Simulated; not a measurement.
**GeH2O (singlet): SPW92, PBE, r2SCAN, PBE0, B3LYP over a scan of the distance Ge1–O2, cc-pVTZ**

How well do these functionals follow the top wave-function level for GeH2O (singlet) over a scan of the distance Ge1–O2?

Program: an electronic-structure code, Gaussian basis. Level of theory: cc-pVTZ, all electrons in the functionals. These are calculated values, not measurements.

The runs, in order: SPW92, PBE, r2SCAN, PBE0, B3LYP, at 1.587 Å; 1.791 Å; 2.004 Å; 2.451 Å; 3.260 Å; 4.722 Å.

4 further runs of the same task are left out: 4 for a known fault of the program.

### Step 1. The geometry

The geometry derives from a PBE0/def2-TZVP stationary point (not a proven minimum). One bond is set to the value named and the two fragments are kept rigid. No spin-orbit coupling is included. The filled d shell of Ge may be among the frozen orbitals whatever the setting's name suggests; the logs give the count.

4 atoms, charge 0, spin multiplicity 1.

Atoms are counted from 1 here; the program's logs count them from 0.

Bond lengths: Ge1–O2 1.791 Å, Ge1–H3 1.599 Å, O2–H4 0.961 Å. Angles: O2–Ge1–H3 92.3°, Ge1–O2–H4 111.5°.

No dispersion term is added. B3LYP takes the VWN-RPA correlation.

The geometry shown and the zero of energy belong to the point 1.791 Å. The yardstick, RCCSDT(Q), and other wave-function levels (R restricted, U unrestricted, valence and pair active spaces) come from earlier runs.

### Step 2. SPW92, 1.587 Å

in.yaml

```yaml
crystal:
  periodic: [false, false, false]
  atoms:
    - {symbol: Ge, position_ang: [0.000000, -0.040854, 0.298237]}
    - {symbol: O, position_ang: [0.000000, 0.133613, -1.279144]}
    - {symbol: H, position_ang: [0.000000, 1.540073, 0.538651]}
    - {symbol: H, position_ang: [0.000000, -0.716687, -1.727576]}
basis:
  gaussian: {orbitals: cc-pVTZ}
hamiltonian: {xc: {name: SPW92}}
```

On the command line:

```sh
$ dft run in.yaml --threads 1 --pin off --events-out ev --progress --plain --max-ram 8192MiB --backend cpu
```

Log, shortened:

```text
Functional definition: SPW92
  name "SPW92"
  cite "Dirac, Proc. Camb. Phil. Soc. 26, 376 (1930) doi:10.1017/S0305004100016108"
  cite "Slater, Phys. Rev. 81, 385 (1951) doi:10.1103/PhysRev.81.385"
  cite "Perdew & Wang, Phys. Rev. B 45, 13244 (1992) doi:10.1103/PhysRevB.45.13244"
[...]
644 factors; their error is unknown
[...]
mean field -58497.88358287 eV, -2149.7575703807 hartree, gradient 1.3e-5 eV, S^2 0.000000; 0 other end points of the search recorded, 0 dependent functions left out
reference -58497.88361139 eV, -2149.7575714291 hartree; 21, 21 occupied and 80, 80 virtual orbitals, 644 factors
Total energy: -58497.88361139 eV, -2149.7575714291 hartree
```

Wall time 0.79 s (1 thread of AMD EPYC 7R13, shared host).

### Step 3. SPW92, 1.791 Å

in.yaml

```yaml
crystal:
  periodic: [false, false, false]
  atoms:
    - {symbol: Ge, position_ang: [0.000000, -0.045054, 0.336205]}
    - {symbol: O, position_ang: [0.000000, 0.151798, -1.443563]}
    - {symbol: H, position_ang: [0.000000, 1.535873, 0.576619]}
    - {symbol: H, position_ang: [0.000000, -0.698502, -1.891995]}
basis:
  gaussian: {orbitals: cc-pVTZ}
hamiltonian: {xc: {name: SPW92}}
```

Launched as before.

Log, shortened:

```text
Functional definition: SPW92
  name "SPW92"
  cite "Dirac, Proc. Camb. Phil. Soc. 26, 376 (1930) doi:10.1017/S0305004100016108"
  cite "Slater, Phys. Rev. 81, 385 (1951) doi:10.1103/PhysRev.81.385"
  cite "Perdew & Wang, Phys. Rev. B 45, 13244 (1992) doi:10.1103/PhysRevB.45.13244"
[...]
644 factors; their error is unknown
[...]
mean field -58498.54986359 eV, -2149.7820557456 hartree, gradient 7.9e-5 eV, S^2 0.000000; 0 other end points of the search recorded, 0 dependent functions left out
reference -58498.54989216 eV, -2149.7820567956 hartree; 21, 21 occupied and 80, 80 virtual orbitals, 644 factors
Total energy: -58498.54989216 eV, -2149.7820567956 hartree
```

Run time: 0.86 s. Hardware: 1 thread of AMD EPYC 7R13, shared host.

### Step 4. SPW92, 2.004 Å

in.yaml

```yaml
crystal:
  periodic: [false, false, false]
  atoms:
    - {symbol: Ge, position_ang: [0.000000, -0.049455, 0.375994]}
    - {symbol: O, position_ang: [0.000000, 0.170855, -1.615860]}
    - {symbol: H, position_ang: [0.000000, 1.531472, 0.616408]}
    - {symbol: H, position_ang: [0.000000, -0.679445, -2.064292]}
basis:
  gaussian: {orbitals: cc-pVTZ}
hamiltonian: {xc: {name: SPW92}}
```

Same command.

Log, shortened:

```text
Functional definition: SPW92
  name "SPW92"
  cite "Dirac, Proc. Camb. Phil. Soc. 26, 376 (1930) doi:10.1017/S0305004100016108"
  cite "Slater, Phys. Rev. 81, 385 (1951) doi:10.1103/PhysRev.81.385"
  cite "Perdew & Wang, Phys. Rev. B 45, 13244 (1992) doi:10.1103/PhysRevB.45.13244"
[...]
644 factors; their error is unknown
[...]
mean field -58498.13704845 eV, -2149.7668850690 hartree, gradient 2.1e-5 eV, S^2 0.000000; 0 other end points of the search recorded, 0 dependent functions left out
reference -58498.13707745 eV, -2149.7668861347 hartree; 21, 21 occupied and 80, 80 virtual orbitals, 644 factors
Total energy: -58498.13707745 eV, -2149.7668861347 hartree
```

Run time: 0.91 s. Hardware: 1 thread of AMD EPYC 7R13, shared host.

From 1.791 Å: +39.8 kJ/mol.

### Step 5. SPW92, 2.451 Å

in.yaml

```yaml
crystal:
  periodic: [false, false, false]
  atoms:
    - {symbol: Ge, position_ang: [0.000000, -0.058674, 0.459344]}
    - {symbol: O, position_ang: [0.000000, 0.210777, -1.976800]}
    - {symbol: H, position_ang: [0.000000, 1.522253, 0.699758]}
    - {symbol: H, position_ang: [0.000000, -0.639523, -2.425232]}
basis:
  gaussian: {orbitals: cc-pVTZ}
magnetization: {spin_polarized: true, initial_magnetization: 0}
hamiltonian: {xc: {name: SPW92}}
```

The command is unchanged.

Log, shortened:

```text
Functional definition: SPW92
  name "SPW92"
  cite "Dirac, Proc. Camb. Phil. Soc. 26, 376 (1930) doi:10.1017/S0305004100016108"
  cite "Slater, Phys. Rev. 81, 385 (1951) doi:10.1103/PhysRev.81.385"
  cite "Perdew & Wang, Phys. Rev. B 45, 13244 (1992) doi:10.1103/PhysRevB.45.13244"
[...]
644 factors; their error is unknown
[...]
mean field -58496.52923672 eV, -2149.7077990779 hartree, gradient 4.6e-6 eV, S^2 0.000000; 5 other end points of the search recorded, 0 dependent functions left out
reference -58496.52926631 eV, -2149.7078001654 hartree; 21, 21 occupied and 80, 80 virtual orbitals, 644 factors
Total energy: -58496.52926631 eV, -2149.7078001654 hartree
```

Wall time 3.2 s (1 thread of AMD EPYC 7R13, shared host).

From the report: ⟨S²⟩ of the determinant 0.000 (pure singlet: 0.00).

From 1.791 Å: +195.0 kJ/mol.

### Step 6. SPW92, 3.260 Å

in.yaml

```yaml
crystal:
  periodic: [false, false, false]
  atoms:
    - {symbol: Ge, position_ang: [0.000000, -0.075359, 0.610197]}
    - {symbol: O, position_ang: [0.000000, 0.283030, -2.630044]}
    - {symbol: H, position_ang: [0.000000, 1.505568, 0.850611]}
    - {symbol: H, position_ang: [0.000000, -0.567270, -3.078476]}
basis:
  gaussian: {orbitals: cc-pVTZ}
magnetization: {spin_polarized: true, initial_magnetization: 0}
hamiltonian: {xc: {name: SPW92}}
```

Same command.

Log, shortened:

```text
Functional definition: SPW92
  name "SPW92"
  cite "Dirac, Proc. Camb. Phil. Soc. 26, 376 (1930) doi:10.1017/S0305004100016108"
  cite "Slater, Phys. Rev. 81, 385 (1951) doi:10.1103/PhysRev.81.385"
  cite "Perdew & Wang, Phys. Rev. B 45, 13244 (1992) doi:10.1103/PhysRevB.45.13244"
[...]
644 factors; their error is unknown
[...]
mean field -58494.44773910 eV, -2149.6313054511 hartree, gradient 1.5e-5 eV, S^2 0.261514; 13 other end points of the search recorded, 0 dependent functions left out
reference -58494.44776877 eV, -2149.6313065416 hartree; 21, 21 occupied and 80, 80 virtual orbitals, 644 factors
Total energy: -58494.44776877 eV, -2149.6313065416 hartree
```

Run time: 11 s. Hardware: 1 thread of AMD EPYC 7R13, shared host.

From the report: ⟨S²⟩ of the determinant 0.262 (pure singlet: 0.00).

From 1.791 Å: +395.8 kJ/mol.

### Step 7. SPW92, 4.722 Å

in.yaml

```yaml
crystal:
  periodic: [false, false, false]
  atoms:
    - {symbol: Ge, position_ang: [0.000000, -0.105511, 0.882812]}
    - {symbol: O, position_ang: [0.000000, 0.413602, -3.810567]}
    - {symbol: H, position_ang: [0.000000, 1.475416, 1.123226]}
    - {symbol: H, position_ang: [0.000000, -0.436698, -4.258999]}
basis:
  gaussian: {orbitals: cc-pVTZ}
magnetization: {spin_polarized: true, initial_magnetization: 0}
hamiltonian: {xc: {name: SPW92}}
```

Launched as before.

Log, shortened:

```text
Functional definition: SPW92
  name "SPW92"
  cite "Dirac, Proc. Camb. Phil. Soc. 26, 376 (1930) doi:10.1017/S0305004100016108"
  cite "Slater, Phys. Rev. 81, 385 (1951) doi:10.1103/PhysRev.81.385"
  cite "Perdew & Wang, Phys. Rev. B 45, 13244 (1992) doi:10.1103/PhysRevB.45.13244"
[...]
644 factors; their error is unknown
[...]
mean field -58493.39598400 eV, -2149.5926541640 hartree, gradient 4.1e-6 eV, S^2 0.717072; 18 other end points of the search recorded, 0 dependent functions left out
reference -58493.39601588 eV, -2149.5926553358 hartree; 21, 21 occupied and 80, 80 virtual orbitals, 644 factors
Total energy: -58493.39601588 eV, -2149.5926553358 hartree
```

It took 13 s on 1 thread of AMD EPYC 7R13, shared host.

From the report: ⟨S²⟩ of the determinant 0.717 (pure singlet: 0.00). The determinant is far from a pure spin state, so its energy mixes those of several spin states (harmless only where they are near-degenerate, as at dissociation).

From 1.791 Å: +497.3 kJ/mol.

### Step 8. PBE, 1.587 Å

in.yaml

```yaml
crystal:
  periodic: [false, false, false]
  atoms:
    - {symbol: Ge, position_ang: [0.000000, -0.040854, 0.298237]}
    - {symbol: O, position_ang: [0.000000, 0.133613, -1.279144]}
    - {symbol: H, position_ang: [0.000000, 1.540073, 0.538651]}
    - {symbol: H, position_ang: [0.000000, -0.716687, -1.727576]}
basis:
  gaussian: {orbitals: cc-pVTZ}
hamiltonian: {xc: {name: PBE}}
output: {orbitals: {seedname: orbitals}}
```

Same command.

Log, shortened:

```text
Functional definition: PBE
  name "PBE"
  cite "Perdew, Burke & Ernzerhof, Phys. Rev. Lett. 77, 3865 (1996) doi:10.1103/PhysRevLett.77.3865"
  parent pbe
[...]
644 factors; their error is unknown
[...]
mean field -58587.94348904 eV, -2153.0672108878 hartree, gradient 2.3e-5 eV, S^2 0.000000; 0 other end points of the search recorded, 0 dependent functions left out
reference -58587.94351916 eV, -2153.0672119946 hartree; 21, 21 occupied and 80, 80 virtual orbitals, 644 factors
Total energy: -58587.94351916 eV, -2153.0672119946 hartree
```

Wall time 1.5 s (1 thread of AMD EPYC 7R13, shared host).

### Step 9. PBE, 1.791 Å

in.yaml

```yaml
crystal:
  periodic: [false, false, false]
  atoms:
    - {symbol: Ge, position_ang: [0.000000, -0.045054, 0.336205]}
    - {symbol: O, position_ang: [0.000000, 0.151798, -1.443563]}
    - {symbol: H, position_ang: [0.000000, 1.535873, 0.576619]}
    - {symbol: H, position_ang: [0.000000, -0.698502, -1.891995]}
basis:
  gaussian: {orbitals: cc-pVTZ}
hamiltonian: {xc: {name: PBE}}
output: {orbitals: {seedname: orbitals}}
```

Same command.

Log, shortened:

```text
Functional definition: PBE
  name "PBE"
  cite "Perdew, Burke & Ernzerhof, Phys. Rev. Lett. 77, 3865 (1996) doi:10.1103/PhysRevLett.77.3865"
  parent pbe
[...]
644 factors; their error is unknown
[...]
mean field -58588.78251961 eV, -2153.0980446925 hartree, gradient 6.1e-5 eV, S^2 0.000000; 0 other end points of the search recorded, 0 dependent functions left out
reference -58588.78254981 eV, -2153.0980458025 hartree; 21, 21 occupied and 80, 80 virtual orbitals, 644 factors
Total energy: -58588.78254981 eV, -2153.0980458025 hartree
```

Run time: 1.2 s. Hardware: 1 thread of AMD EPYC 7R13, shared host.

### Step 10. PBE, 2.004 Å

in.yaml

```yaml
crystal:
  periodic: [false, false, false]
  atoms:
    - {symbol: Ge, position_ang: [0.000000, -0.049455, 0.375994]}
    - {symbol: O, position_ang: [0.000000, 0.170855, -1.615860]}
    - {symbol: H, position_ang: [0.000000, 1.531472, 0.616408]}
    - {symbol: H, position_ang: [0.000000, -0.679445, -2.064292]}
basis:
  gaussian: {orbitals: cc-pVTZ}
hamiltonian: {xc: {name: PBE}}
output: {orbitals: {seedname: orbitals}}
```

The command is unchanged.

Log, shortened:

```text
Functional definition: PBE
  name "PBE"
  cite "Perdew, Burke & Ernzerhof, Phys. Rev. Lett. 77, 3865 (1996) doi:10.1103/PhysRevLett.77.3865"
  parent pbe
[...]
644 factors; their error is unknown
[...]
mean field -58588.49940765 eV, -2153.0876405197 hartree, gradient 7.9e-5 eV, S^2 0.000000; 0 other end points of the search recorded, 0 dependent functions left out
reference -58588.49943827 eV, -2153.0876416452 hartree; 21, 21 occupied and 80, 80 virtual orbitals, 644 factors
Total energy: -58588.49943827 eV, -2153.0876416452 hartree
```

Wall time 1.2 s (1 thread of AMD EPYC 7R13, shared host).

From 1.791 Å: +27.3 kJ/mol.

### Step 11. PBE, 2.451 Å

in.yaml

```yaml
crystal:
  periodic: [false, false, false]
  atoms:
    - {symbol: Ge, position_ang: [0.000000, -0.058674, 0.459344]}
    - {symbol: O, position_ang: [0.000000, 0.210777, -1.976800]}
    - {symbol: H, position_ang: [0.000000, 1.522253, 0.699758]}
    - {symbol: H, position_ang: [0.000000, -0.639523, -2.425232]}
basis:
  gaussian: {orbitals: cc-pVTZ}
magnetization: {spin_polarized: true, initial_magnetization: 0}
hamiltonian: {xc: {name: PBE}}
output: {orbitals: {seedname: orbitals}}
```

Same command.

Log, shortened:

```text
Functional definition: PBE
  name "PBE"
  cite "Perdew, Burke & Ernzerhof, Phys. Rev. Lett. 77, 3865 (1996) doi:10.1103/PhysRevLett.77.3865"
  parent pbe
[...]
644 factors; their error is unknown
[...]
mean field -58587.06485561 eV, -2153.0349217050 hartree, gradient 2.6e-5 eV, S^2 0.000000; 2 other end points of the search recorded, 0 dependent functions left out
reference -58587.06488685 eV, -2153.0349228530 hartree; 21, 21 occupied and 80, 80 virtual orbitals, 644 factors
Total energy: -58587.06488685 eV, -2153.0349228530 hartree
```

Run time: 4.1 s. Hardware: 1 thread of AMD EPYC 7R13, shared host.

From the report: ⟨S²⟩ of the determinant 0.000 (pure singlet: 0.00).

From 1.791 Å: +165.7 kJ/mol.

### Step 12. PBE, 3.260 Å

in.yaml

```yaml
crystal:
  periodic: [false, false, false]
  atoms:
    - {symbol: Ge, position_ang: [0.000000, -0.075359, 0.610197]}
    - {symbol: O, position_ang: [0.000000, 0.283030, -2.630044]}
    - {symbol: H, position_ang: [0.000000, 1.505568, 0.850611]}
    - {symbol: H, position_ang: [0.000000, -0.567270, -3.078476]}
basis:
  gaussian: {orbitals: cc-pVTZ}
magnetization: {spin_polarized: true, initial_magnetization: 0}
hamiltonian: {xc: {name: PBE}}
output: {orbitals: {seedname: orbitals}}
```

Launched as before.

Log, shortened:

```text
Functional definition: PBE
  name "PBE"
  cite "Perdew, Burke & Ernzerhof, Phys. Rev. Lett. 77, 3865 (1996) doi:10.1103/PhysRevLett.77.3865"
  parent pbe
[...]
644 factors; their error is unknown
[...]
mean field -58585.16039108 eV, -2152.9649339242 hartree, gradient 2.4e-6 eV, S^2 0.347847; 16 other end points of the search recorded, 0 dependent functions left out
reference -58585.16042405 eV, -2152.9649351357 hartree; 21, 21 occupied and 80, 80 virtual orbitals, 644 factors
Total energy: -58585.16042405 eV, -2152.9649351357 hartree
```

It took 25 s on 1 thread of AMD EPYC 7R13, shared host.

From the report: ⟨S²⟩ of the determinant 0.348 (pure singlet: 0.00).

From 1.791 Å: +349.5 kJ/mol.

### Step 13. PBE, 4.722 Å

in.yaml

```yaml
crystal:
  periodic: [false, false, false]
  atoms:
    - {symbol: Ge, position_ang: [0.000000, -0.105511, 0.882812]}
    - {symbol: O, position_ang: [0.000000, 0.413602, -3.810567]}
    - {symbol: H, position_ang: [0.000000, 1.475416, 1.123226]}
    - {symbol: H, position_ang: [0.000000, -0.436698, -4.258999]}
basis:
  gaussian: {orbitals: cc-pVTZ}
magnetization: {spin_polarized: true, initial_magnetization: 0}
hamiltonian: {xc: {name: PBE}}
output: {orbitals: {seedname: orbitals}}
```

Same command.

Log, shortened:

```text
Functional definition: PBE
  name "PBE"
  cite "Perdew, Burke & Ernzerhof, Phys. Rev. Lett. 77, 3865 (1996) doi:10.1103/PhysRevLett.77.3865"
  parent pbe
[...]
644 factors; their error is unknown
[...]
mean field -58584.29876992 eV, -2152.9332699308 hartree, gradient 6.0e-7 eV, S^2 0.799445; 17 other end points of the search recorded, 0 dependent functions left out
reference -58584.29880685 eV, -2152.9332712879 hartree; 21, 21 occupied and 80, 80 virtual orbitals, 644 factors
Total energy: -58584.29880685 eV, -2152.9332712879 hartree
```

Wall time 32 s (1 thread of AMD EPYC 7R13, shared host).

From the report: ⟨S²⟩ of the determinant 0.799 (pure singlet: 0.00). The determinant is far from a pure spin state, so its energy mixes those of several spin states (harmless only where they are near-degenerate, as at dissociation).

From 1.791 Å: +432.6 kJ/mol.

### Step 14. r2SCAN, 1.587 Å

in.yaml

```yaml
crystal:
  periodic: [false, false, false]
  atoms:
    - {symbol: Ge, position_ang: [0.000000, -0.040854, 0.298237]}
    - {symbol: O, position_ang: [0.000000, 0.133613, -1.279144]}
    - {symbol: H, position_ang: [0.000000, 1.540073, 0.538651]}
    - {symbol: H, position_ang: [0.000000, -0.716687, -1.727576]}
basis:
  gaussian: {orbitals: cc-pVTZ}
hamiltonian: {xc: {name: r2SCAN}}
output: {forces: true}
```

Same command.

Log, shortened:

```text
Functional definition: r2SCAN
  name "r2SCAN"
  cite "Furness, Kaplan, Ning, Perdew & Sun, J. Phys. Chem. Lett. 11, 8208 (2020) doi:10.1021/acs.jpclett.0c02405"
  cite "Furness, Kaplan, Ning, Perdew & Sun, J. Phys. Chem. Lett. 11, 9248 (2020) doi:10.1021/acs.jpclett.0c03077"
  parent r2scan
[...]
644 factors; their error is unknown
[...]
Total energy: -58597.43903786 eV, -2153.4161658707 hartree
Atom 0 at     0.000000    -0.040854     0.298237 Å, force    -0.000000    -0.559394     8.385195 eV/Å
Atom 1 at     0.000000     0.133613    -1.279144 Å, force     0.000000     0.413416    -8.212403 eV/Å
Atom 2 at     0.000000     1.540073     0.538651 Å, force     0.000000     0.060048     0.223444 eV/Å
Atom 3 at     0.000000    -0.716687    -1.727576 Å, force     0.000000     0.085930    -0.396236 eV/Å
Dipole moment:     0.000000    -0.282193    -0.214753 e Å
```

Wall time 3.2 s (1 thread of AMD EPYC 7R13, shared host).

(Continued in part 2 of 3.)
